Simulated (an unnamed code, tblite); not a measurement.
**V(CH2)F3 (CH2F3V): charged states by level of theory**

What does removing or adding an electron cost or gain for V(CH2)F3 (CH2F3V)? Each charged state is run at several levels.

Method: as each input shows; program: unnamed code, Gaussian basis.

Plan: charge +1 doublet, at the geometry of the singlet (PBE0-D4/def2-TZVP, PBE-D4/def2-TZVP, r2SCAN-D4/def2-TZVP); charge -1 doublet, at the geometry of the singlet (PBE0-D4/def2-TZVPD, PBE-D4/def2-TZVPD, r2SCAN-D4/def2-TZVPD); the starting singlet's energies come from earlier runs.

## (1) The relaxed structure

The geometry is that of the singlet, from an earlier relaxation (r2SCAN-D4/def2-SVP).

7 atoms, charge 0, spin multiplicity 1.

Atoms are counted from 1 here; the program's logs count them from 0.

Bond lengths: V1–C2 1.767 Å, V1–F5 1.704 Å, V1–F6 1.704 Å, V1–F7 1.733 Å, C2–H3 1.101 Å, C2–H4 1.101 Å. Angles: C2–V1–F5 106.8°, C2–V1–F6 106.8°, C2–V1–F7 106.8°, F5–V1–F6 122.0°, F5–V1–F7 106.8°, F6–V1–F7 106.8°, V1–C2–H3 120.7°, V1–C2–H4 120.8°, H3–C2–H4 118.3°.

Formally the metal is d0. No spin-orbit coupling is included.

## (2) Charge +1 doublet at the fixed geometry, first pass, PBE0-D4/def2-SVP

in.yaml reads:

```yaml
crystal:
  periodic: [false, false, false]
  atoms:
    - {symbol: V, position_ang: [0.031438, 0.059240, -0.704908]}
    - {symbol: C, position_ang: [0.028304, 0.042185, 1.061820]}
    - {symbol: H, position_ang: [-0.816953, 0.463898, 1.626740]}
    - {symbol: H, position_ang: [0.826033, -0.469241, 1.621701]}
    - {symbol: F, position_ang: [1.654984, -0.098147, -1.196350]}
    - {symbol: F, position_ang: [-0.933403, 1.378188, -1.186613]}
    - {symbol: F, position_ang: [-0.790402, -1.376114, -1.222380]}
basis:
  gaussian: {orbitals: def2-SVP}
total_charge: 1
magnetization: {spin_polarized: true, initial_magnetization: 1}
hamiltonian: {xc: pbe0, dispersion: d4}
output: {orbitals: {seedname: orbitals}}
```

Command:

```bash
> dft run in.yaml --threads 4 --pin off --events-out ev --progress --plain --max-ram 3916MiB
```

The program printed:

```text
Functional definition: PBE0
  name "PBE0"
  cite "Adamo & Barone, J. Chem. Phys. 110, 6158 (1999) doi:10.1063/1.478522"
  cite "Perdew, Burke & Ernzerhof, Phys. Rev. Lett. 77, 3865 (1996) doi:10.1103/PhysRevLett.77.3865"
  parent pbe
  parameter a = 0.25
  parameter kappa = 0.804
  parameter beta = 0.06672455060314922
  exchange = (1 - a)*pbe_x(kappa = kappa, mu = beta*pi^2/3) + a*exact_x
  correlation = pbe_c(beta = beta)
981 factors; integrals over basis functions are off by at most 1.4e-3 eV
mean field evaluation 1: about -34857.5314 eV, gradient 7.1e1 eV
mean field evaluation 2: about -34417.7468 eV, gradient 3.3e2 eV
mean field evaluation 4: about -34866.7041 eV, gradient 5.0e1 eV
mean field evaluation 8: about -34874.8036 eV, gradient 7.0e-1 eV
mean field evaluation 16: about -34874.9340 eV, gradient 5.5e-3 eV
mean field -34874.93400249 eV, -1281.6301855121 hartree, gradient 6.1e-5 eV, S^2 0.754549; 0 other end points of the search recorded, 0 dependent functions left out
reference -34874.93407803 eV, -1281.6301882881 hartree; 29, 28 occupied and 68, 69 virtual orbitals, 981 factors
Total energy: -34875.02296919 eV, -1281.6334549781 hartree
```

Wall time 2.4 s (4 threads of Arm Neoverse V2, shared host).

From the report: HOMO -16.13 eV, LUMO -12.41 eV (over both spins); ⟨S²⟩ 0.755 (pure: 0.75).

## (3) Charge +1 doublet at the fixed geometry, PBE0-D4/def2-TZVP

start.molden holds the orbitals of an earlier run on this state, given as this run's starting guess.

in.yaml, as its differences from that of step 2:

```diff
@@ -11,3 +11,3 @@
 basis:
-  gaussian: {orbitals: def2-SVP}
+  gaussian: {orbitals: def2-TZVP, initial_orbitals: start.molden}
 total_charge: 1
@@ -15,2 +15,3 @@
 hamiltonian: {xc: pbe0, dispersion: d4}
+scf: {omitted_lower_state_checks: [starts]}
 output: {orbitals: {seedname: orbitals}}
```

Same command.

The program printed:

```text
Functional definition: PBE0
  name "PBE0"
  cite "Adamo & Barone, J. Chem. Phys. 110, 6158 (1999) doi:10.1063/1.478522"
  cite "Perdew, Burke & Ernzerhof, Phys. Rev. Lett. 77, 3865 (1996) doi:10.1103/PhysRevLett.77.3865"
  parent pbe
  parameter a = 0.25
  parameter kappa = 0.804
  parameter beta = 0.06672455060314922
  exchange = (1 - a)*pbe_x(kappa = kappa, mu = beta*pi^2/3) + a*exact_x
  correlation = pbe_c(beta = beta)
these checks for a lower state are left out or cut short: starts
1243 factors; their error is unknown
mean field evaluation 1: about -34884.7863 eV, gradient 1.5e2 eV
mean field evaluation 2: about -34889.6554 eV, gradient 5.3e0 eV
mean field evaluation 4: about -34889.8898 eV, gradient 2.4e-1 eV
mean field evaluation 8: about -34889.8902 eV, gradient 2.6e-5 eV
mean field -34889.89018309 eV, -1282.1798150115 hartree, gradient 2.6e-5 eV, S^2 0.755043; 0 other end points of the search recorded, 0 dependent functions left out
reference -34889.89020953 eV, -1282.1798159834 hartree; 29, 28 occupied and 152, 153 virtual orbitals, 1243 factors
Total energy: -34889.97910070 eV, -1282.1830826734 hartree
Checks for a lower state left out: starts
```

Wall time 4.1 s (4 threads of Arm Neoverse V2, shared host); peak memory 0.56 GiB.

Report: HOMO -16.02 eV, LUMO -12.20 eV (over both spins); ⟨S²⟩ 0.755 (pure: 0.75).

## (4) Charge +1 doublet at the fixed geometry, PBE-D4/def2-TZVP

in.yaml, as its differences from that of step 3:

```diff
@@ -14,3 +14,3 @@
 magnetization: {spin_polarized: true, initial_magnetization: 1}
-hamiltonian: {xc: pbe0, dispersion: d4}
+hamiltonian: {xc: pbe, dispersion: d4}
 scf: {omitted_lower_state_checks: [starts]}
```

Same command.

The program printed:

```text
Functional definition: PBE
  name "PBE"
  cite "Perdew, Burke & Ernzerhof, Phys. Rev. Lett. 77, 3865 (1996) doi:10.1103/PhysRevLett.77.3865"
  parent pbe
  parameter kappa = 0.804
  parameter beta = 0.06672455060314922
  exchange = pbe_x(kappa = kappa, mu = beta*pi^2/3)
  correlation = pbe_c(beta = beta)
these checks for a lower state are left out or cut short: starts
1170 factors; their error is unknown
mean field evaluation 1: about -34890.9121 eV, gradient 9.2e0 eV
mean field evaluation 2: about -34891.1854 eV, gradient 3.7e-1 eV
mean field evaluation 4: about -34891.1733 eV, gradient 1.8e-1 eV
mean field evaluation 8: about -34891.1734 eV, gradient 1.7e-5 eV
mean field -34891.17338909 eV, -1282.2269719624 hartree, gradient 1.7e-5 eV, S^2 0.753335; 0 other end points of the search recorded, 0 dependent functions left out
reference -34891.17342682 eV, -1282.2269733489 hartree; 29, 28 occupied and 152, 153 virtual orbitals, 1170 factors
Total energy: -34891.27957018 eV, -1282.2308740454 hartree
Checks for a lower state left out: starts
```

Run time: 2.9 s. Hardware: 4 threads of Arm Neoverse V2, shared host.

Report: HOMO -14.40 eV, LUMO -13.12 eV (over both spins); ⟨S²⟩ 0.753 (pure: 0.75).

## (5) Charge +1 doublet at the fixed geometry, r2SCAN-D4/def2-TZVP

in.yaml, as its differences from that of step 4:

```diff
@@ -14,3 +14,3 @@
 magnetization: {spin_polarized: true, initial_magnetization: 1}
-hamiltonian: {xc: pbe, dispersion: d4}
+hamiltonian: {xc: r2scan, dispersion: d4}
 scf: {omitted_lower_state_checks: [starts]}
```

Launched as before.

The program printed:

```text
Functional definition: r2SCAN
  name "r2SCAN"
  cite "Furness, Kaplan, Ning, Perdew & Sun, J. Phys. Chem. Lett. 11, 8208 (2020) doi:10.1021/acs.jpclett.0c02405"
  cite "Furness, Kaplan, Ning, Perdew & Sun, J. Phys. Chem. Lett. 11, 9248 (2020) doi:10.1021/acs.jpclett.0c03077"
  parent r2scan
  parameter k0 = 0.174
  parameter k1 = 0.065
  parameter a1 = 4.9479
  exchange = r2scan_x(k0 = k0, k1 = k1, a1 = a1)
  correlation = r2scan_c
these checks for a lower state are left out or cut short: starts
1170 factors; their error is unknown
mean field evaluation 1: about -34901.1696 eV, gradient 5.1e0 eV
mean field evaluation 2: about -34901.2809 eV, gradient 1.9e-1 eV
mean field evaluation 4: about -34901.2695 eV, gradient 1.8e-3 eV
mean field -34901.26951359 eV, -1282.5979976944 hartree, gradient 3.5e-5 eV, S^2 0.756517; 0 other end points of the search recorded, 0 dependent functions left out
reference -34901.26952554 eV, -1282.5979981334 hartree; 29, 28 occupied and 152, 153 virtual orbitals, 1170 factors
Total energy: -34901.29401454 eV, -1282.5988980875 hartree
Checks for a lower state left out: starts
```

Wall time 7 s (4 threads of Arm Neoverse V2, shared host).

Report: HOMO -14.91 eV, LUMO -12.96 eV (over both spins); ⟨S²⟩ 0.757 (pure: 0.75).

## (6) Vertical ionisation energy

Charged state less starting state, singlet to doublet; the starting state's energies are those of its earlier runs.

```csv
level,vertical ionisation energy (eV),time
PBE-D4/def2-TZVP,+9.74,4.4 s
r2SCAN-D4/def2-TZVP,+9.77,11 s
PBE0-D4/def2-TZVP,+10.01,6.5 s
```

Times add the two runs; a level without a time comes out of a correlated run.

Beside −ε(HOMO) of the starting state:

```csv
level,−ε(HOMO) (eV),by difference (eV),mismatch (eV)
PBE-D4/def2-TZVP,6.31,9.74,-3.42
r2SCAN-D4/def2-TZVP,6.59,9.77,-3.17
PBE0-D4/def2-TZVP,7.76,10.01,-2.25
```

## (7) Charge -1 doublet at the fixed geometry, first pass, PBE0-D4/def2-SVP

in.yaml, as its differences from that of step 5:

```diff
@@ -11,7 +11,6 @@
 basis:
-  gaussian: {orbitals: def2-TZVP, initial_orbitals: start.molden}
-total_charge: 1
+  gaussian: {orbitals: def2-SVP}
+total_charge: -1
 magnetization: {spin_polarized: true, initial_magnetization: 1}
-hamiltonian: {xc: r2scan, dispersion: d4}
-scf: {omitted_lower_state_checks: [starts]}
+hamiltonian: {xc: pbe0, dispersion: d4}
 output: {orbitals: {seedname: orbitals}}
```

Same command.

The program printed, shortened:

```text
Functional definition: PBE0
  name "PBE0"
  cite "Adamo & Barone, J. Chem. Phys. 110, 6158 (1999) doi:10.1063/1.478522"
  cite "Perdew, Burke & Ernzerhof, Phys. Rev. Lett. 77, 3865 (1996) doi:10.1103/PhysRevLett.77.3865"
  parent pbe
[...]
981 factors; integrals over basis functions are off by at most 1.4e-3 eV
[...]
mean field -34886.70680323 eV, -1282.0628279594 hartree, gradient 2.9e-5 eV, S^2 0.846009; 6 other end points of the search recorded, 0 dependent functions left out
reference -34886.70687057 eV, -1282.0628304342 hartree; 30, 29 occupied and 67, 68 virtual orbitals, 981 factors
Total energy: -34886.82786070 eV, -1282.0672767396 hartree
```

It took 4 s on 4 threads of Arm Neoverse V2, shared host.

Report: HOMO 0.38 eV, LUMO 4.46 eV (over both spins); ⟨S²⟩ 0.846 (pure: 0.75). Doubts: highest occupied level lies above zero.

## (8) Charge -1 doublet at the fixed geometry, PBE0-D4/def2-TZVPD

in.yaml, as its differences from that of step 7:

```diff
@@ -11,3 +11,3 @@
 basis:
-  gaussian: {orbitals: def2-SVP}
+  gaussian: {orbitals: def2-TZVPD, initial_orbitals: start.molden}
 total_charge: -1
@@ -15,2 +15,3 @@
 hamiltonian: {xc: pbe0, dispersion: d4}
+scf: {omitted_lower_state_checks: [starts]}
 output: {orbitals: {seedname: orbitals}}
```

The command is unchanged.

The program printed:

```text
Functional definition: PBE0
  name "PBE0"
  cite "Adamo & Barone, J. Chem. Phys. 110, 6158 (1999) doi:10.1063/1.478522"
  cite "Perdew, Burke & Ernzerhof, Phys. Rev. Lett. 77, 3865 (1996) doi:10.1103/PhysRevLett.77.3865"
  parent pbe
  parameter a = 0.25
  parameter kappa = 0.804
  parameter beta = 0.06672455060314922
  exchange = (1 - a)*pbe_x(kappa = kappa, mu = beta*pi^2/3) + a*exact_x
  correlation = pbe_c(beta = beta)
these checks for a lower state are left out or cut short: starts
1374 factors; their error is unknown
mean field evaluation 1: about -34896.2084 eV, gradient 1.5e2 eV
mean field evaluation 2: about -34901.3417 eV, gradient 6.3e0 eV
mean field evaluation 4: about -34901.7856 eV, gradient 4.4e-3 eV
mean field evaluation 8: about -34901.9322 eV, gradient 1.6e-5 eV
mean field -34901.93222460 eV, -1282.6223518747 hartree, gradient 1.6e-5 eV, S^2 0.835074; 0 other end points of the search recorded, 0 dependent functions left out
reference -34901.93228101 eV, -1282.6223539477 hartree; 30, 29 occupied and 193, 194 virtual orbitals, 1374 factors
Total energy: -34902.05327115 eV, -1282.6268002532 hartree
Checks for a lower state left out: starts
```

Wall time 9 s (4 threads of Arm Neoverse V2, shared host); peak memory 0.82 GiB.

Report: HOMO -0.23 eV, LUMO 3.71 eV (over both spins); ⟨S²⟩ 0.835 (pure: 0.75).

## (9) Charge -1 doublet at the fixed geometry, PBE-D4/def2-TZVPD

in.yaml, as its differences from that of step 8:

```diff
@@ -14,3 +14,3 @@
 magnetization: {spin_polarized: true, initial_magnetization: 1}
-hamiltonian: {xc: pbe0, dispersion: d4}
+hamiltonian: {xc: pbe, dispersion: d4}
 scf: {omitted_lower_state_checks: [starts]}
```

Same command.

The program printed:

```text
Functional definition: PBE
  name "PBE"
  cite "Perdew, Burke & Ernzerhof, Phys. Rev. Lett. 77, 3865 (1996) doi:10.1103/PhysRevLett.77.3865"
  parent pbe
  parameter kappa = 0.804
  parameter beta = 0.06672455060314922
  exchange = pbe_x(kappa = kappa, mu = beta*pi^2/3)
  correlation = pbe_c(beta = beta)
these checks for a lower state are left out or cut short: starts
1320 factors; their error is unknown
mean field evaluation 1: about -34901.9812 eV, gradient 8.9e0 eV
mean field evaluation 2: about -34902.2543 eV, gradient 3.9e-1 eV
mean field evaluation 4: about -34902.2510 eV, gradient 1.7e-1 eV
mean field evaluation 8: about -34902.2511 eV, gradient 1.4e-5 eV
mean field -34902.25109115 eV, -1282.6340700041 hartree, gradient 2.6e-5 eV, S^2 0.767101; 0 other end points of the search recorded, 0 dependent functions left out
reference -34902.25116589 eV, -1282.6340727510 hartree; 30, 29 occupied and 193, 194 virtual orbitals, 1320 factors
Total energy: -34902.39542834 eV, -1282.6393742982 hartree
Checks for a lower state left out: starts
```

Wall time 4.7 s (4 threads of Arm Neoverse V2, shared host).

From the report: HOMO 2.21 eV, LUMO 2.93 eV (over both spins); ⟨S²⟩ 0.767 (pure: 0.75). Doubts: highest occupied level lies above zero.

## (10) Charge -1 doublet at the fixed geometry, r2SCAN-D4/def2-TZVPD

in.yaml, as its differences from that of step 9:

```diff
@@ -14,3 +14,3 @@
 magnetization: {spin_polarized: true, initial_magnetization: 1}
-hamiltonian: {xc: pbe, dispersion: d4}
+hamiltonian: {xc: r2scan, dispersion: d4}
 scf: {omitted_lower_state_checks: [starts]}
```

The command is unchanged.

The program printed:

```text
Functional definition: r2SCAN
  name "r2SCAN"
  cite "Furness, Kaplan, Ning, Perdew & Sun, J. Phys. Chem. Lett. 11, 8208 (2020) doi:10.1021/acs.jpclett.0c02405"
  cite "Furness, Kaplan, Ning, Perdew & Sun, J. Phys. Chem. Lett. 11, 9248 (2020) doi:10.1021/acs.jpclett.0c03077"
  parent r2scan
  parameter k0 = 0.174
  parameter k1 = 0.065
  parameter a1 = 4.9479
  exchange = r2scan_x(k0 = k0, k1 = k1, a1 = a1)
  correlation = r2scan_c
these checks for a lower state are left out or cut short: starts
1320 factors; their error is unknown
mean field evaluation 1: about -34912.5681 eV, gradient 4.8e0 eV
mean field evaluation 2: about -34912.6519 eV, gradient 1.4e-1 eV
mean field evaluation 4: about -34912.6424 eV, gradient 3.7e-3 eV
mean field evaluation 8: about -34912.6424 eV, gradient 8.6e-5 eV
mean field -34912.64240714 eV, -1283.0159438236 hartree, gradient 3.3e-5 eV, S^2 0.808104; 0 other end points of the search recorded, 0 dependent functions left out
reference -34912.64245363 eV, -1283.0159455319 hartree; 30, 29 occupied and 193, 194 virtual orbitals, 1320 factors
Total energy: -34912.67652327 eV, -1283.0171975680 hartree
Checks for a lower state left out: starts
```

Run time: 11 s. Hardware: 4 threads of Arm Neoverse V2, shared host.

HOMO 1.73 eV, LUMO 3.00 eV (over both spins); ⟨S²⟩ 0.808 (pure: 0.75). Doubts: highest occupied level lies above zero.

## (11) Vertical electron affinity

Starting state less charged state (positive: the electron is bound), singlet to doublet; the starting state's energies are those of its earlier runs.

```
               level  vertical electron affinity (eV)   time
   PBE-D4/def2-TZVPD                            +1.28  7.3 s
r2SCAN-D4/def2-TZVPD                            +1.52   16 s
  PBE0-D4/def2-TZVPD                            +1.96   13 s
```

Times add the two runs; a level without a time comes out of a correlated run.

Beside −ε(LUMO) of the starting state:

```
               level  −ε(LUMO) (eV)  by difference (eV)  mismatch (eV)
   PBE-D4/def2-TZVPD           4.72                1.28          +3.44
r2SCAN-D4/def2-TZVPD           4.64                1.52          +3.12
  PBE0-D4/def2-TZVPD           3.51                1.96          +1.56
```

## (12) What came out

```
                                             quantity                                value
 vertical ionisation energy, functionals in def2-TZVP  9.74 (PBE-D4) to 10.01 eV (PBE0-D4)
vertical electron affinity, functionals in def2-TZVPD   1.28 (PBE-D4) to 1.96 eV (PBE0-D4)
```

The vertical ionisation energy spans 9.74 to 10.01 eV over the functionals. −ε(HOMO) misses the level's own difference by -2.25 eV at best (PBE0-D4) and -3.42 eV at worst (PBE-D4). The vertical electron affinity spans 1.28 to 1.96 eV over the functionals. The anion's highest level lies above zero where self-interaction lifts it, so diffuse functions weigh on these values. −ε(LUMO) misses the level's own difference by +1.56 eV at best (PBE0-D4) and +3.44 eV at worst (PBE-D4). The charged states' spins were chosen beforehand and needn't be their lowest.

The anion's highest level is positive in at least one run, so there the basis alone may hold the extra electron.
